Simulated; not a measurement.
# SiC (F-43m): projected density of states in Python

Wanted for SiC (F-43m): a projected density of states.

Computed with an electronic-structure code, driven from Python. Level of theory: DFT LDA, plane waves, PAW.

**The experiment to reproduce.**

From “Silicon carbide diodes for neutron detection”, 2020, arxiv:2009.14696, for a bulk crystal of SiC: band gap 2.39 eV.

How close the calculation comes is told below.

### Step 1. Starting point

It takes space group F-43m (No. 216, cubic). Conventional cell: a = 4.358 Å, b = 4.358 Å, c = 4.358 Å, α = 90.00°, β = 90.00°, γ = 90.00°. Around Si (site symmetry -43m) lie 4 C at 1.89 Å. Around C (site symmetry -43m) lie 4 Si at 1.89 Å.

No structure file is read: the coordinates are typed or built in the script.

### Step 2. The code

pdos_sic.py reads:

```python
# -*- coding: utf-8 -*-
"""Which atoms and shells make the states of SiC."""

import logging
import sys

import dft as az
import matplotlib.pyplot as plt
import numpy as np

logging.basicConfig(stream=sys.stdout, format="%(levelname)s:%(name)s:%(message)s")
logger = logging.getLogger("run")
logger.setLevel(logging.INFO)


def main():
    system = (
        az.Lattice.fcc(4.358)
        .space_group(216)
        .atom("Si", (0.0, 0.0, 0.0))
        .atom("C", (0.25, 0.25, 0.75))
        .primitive()
    )

    setup = system.calculation()
    setup = setup.kpoints(8)
    setup = setup.functional("lda")
    setup = setup.occupations("fixed").scf(extra_bands=10)
    setup = setup.density_of_states(projected=True, method="smearing", broadening_width=0.15, energy_step=0.1)
    session = setup.session()
    planned = session.plan(threads=1)
    outcome = planned.execute()
    data = outcome.report

    dos = outcome.density_of_states()
    energy = np.asarray(dos.energies_ev) - dos.fermi_ev
    curves = {}
    for site in outcome.projected_density_of_states().sites:
        for shell in site.shells:
            weight = sum(np.sum(curve.g_bin_mean_per_ev, axis=0) for curve in shell.curves)
            name = f"{site.species} {shell.label}"
            curves[name] = curves.get(name, 0) + weight

    window = (energy > -10) & (energy < 4)
    fig, ax = plt.subplots(figsize=(5.5, 3.5))
    for name, g in curves.items():
        if g[window].max() > 0.05:
            ax.plot(energy[window], g[window], label=name, lw=1)
            logger.info(f"{name:8s} peak {g[window].max():7.3f} states/eV at {energy[window][g[window].argmax()]:6.2f} eV")
    ax.set(xlabel="E - E_F (eV)", ylabel="states/eV")
    ax.legend(fontsize=7)
    fig.tight_layout()
    fig.savefig("pdos.png", dpi=100)


if __name__ == "__main__":
    main()
```

### Step 3. What the engine is handed

The engine receives this input:

```yaml
crystal:
  lattice:
    bravais: fcc
    a: 4.358
  space_group: 216
  atoms:
    - { symbol: Si, position: [0.0, 0.0, 0.0] }
    - { symbol: C, position: [0.25, 0.25, 0.75] }
  reduce_to_primitive: true
kpoints:
  mp_grid:
    grid: [8, 8, 8]
hamiltonian:
  xc: lda
scf:
  n_extra_bands: 10
  occupations:
    method: fixed
output:
  dos:
    de: 0.1
    method:
      smearing:
        sigma: 0.15
    projected: true
```

### Step 4. Launch

Launch:

```console
> python pdos_sic.py
```

The program printed:

```text
DeckWarning: basis.ecutwfc = 420 eV, auto-derived from the records' recommended cutoffs: set by Si (normal level)
INFO:run:Si 3S    peak   0.432 states/eV at  -7.07 eV
INFO:run:Si 3P    peak   0.446 states/eV at  -2.87 eV
INFO:run:C 2S     peak   0.144 states/eV at   3.63 eV
INFO:run:C 2P     peak   1.076 states/eV at  -2.27 eV
```

(Warnings from the package without file and line.)

It took 2.3 s on 1 thread of AMD EPYC 7B13 (Zen 3), shared host; peak memory 0.37 GiB.

### Step 5. What the engine kept of the run

The report of the run holds:

| item | value |
| --- | --- |
| SCF cycles in all | 6 |
| k-points solved | 29 |
| plane waves | 411 |
| bands | 14 |
| valence electrons | 8 |
| free energy (eV) | -852.19364 |
| Fermi level (eV) | 9.245 |
| lowest empty less highest filled level on the mesh, by band count (eV) | 1.316 |

### Step 6. Density of states

From dos.tsv among the run's results, states per cell in windows of 2 eV from the Fermi level (on a coarse mesh the curve is spiky, and it ends where the bands solved end):

| from | to | states |
| --- | --- | --- |
| -10 | -8 | 0.12 |
| -8 | -6 | 1.24 |
| -6 | -4 | 1.12 |
| -4 | -2 | 2.04 |
| -2 | 0 | 1.49 |
| 0 | 2 | 0.03 |
| 2 | 4 | 0.50 |
| 4 | 6 | 1.45 |
| 6 | 8 | 2.05 |

### Step 7. What came out

```
       quantity                             value
    free energy  -852.1936 eV (-426.0968 eV/atom)
gap on the mesh                           1.32 eV
```

What this shows: On the mesh the gap is 1.32 eV; the true edges may lie between its points. Against the measured gap of SiC, 2.39 eV (quoted in “Silicon carbide diodes for neutron detection”, 2020, arxiv:2009.14696), the calculated 1.32 eV is off by -44.9 %. 2 values of this kind are on record in papers (2.39 to 2.4 eV); this one was drawn at random among those near their median. Semilocal functionals underestimate gaps, which is the main cause of such a shortfall; excitons and temperature, left out, lower measured gaps and so can't explain it. Reading the output:
- Peaks are the largest values inside the energy window taken; deeper bands lie outside it.
- The crystal has a gap of about 1.32 eV on the mesh; any density of states at or just above the Fermi level is the tail of the broadening.
- Curves are summed over the cell's atoms. Only shells that the potentials hold have channels, so projections don't add up to the total, least of all where a shell is missing (p of most metals); heights and places of peaks move with the mesh.
- The density of states is complete only as far up as bands were computed.
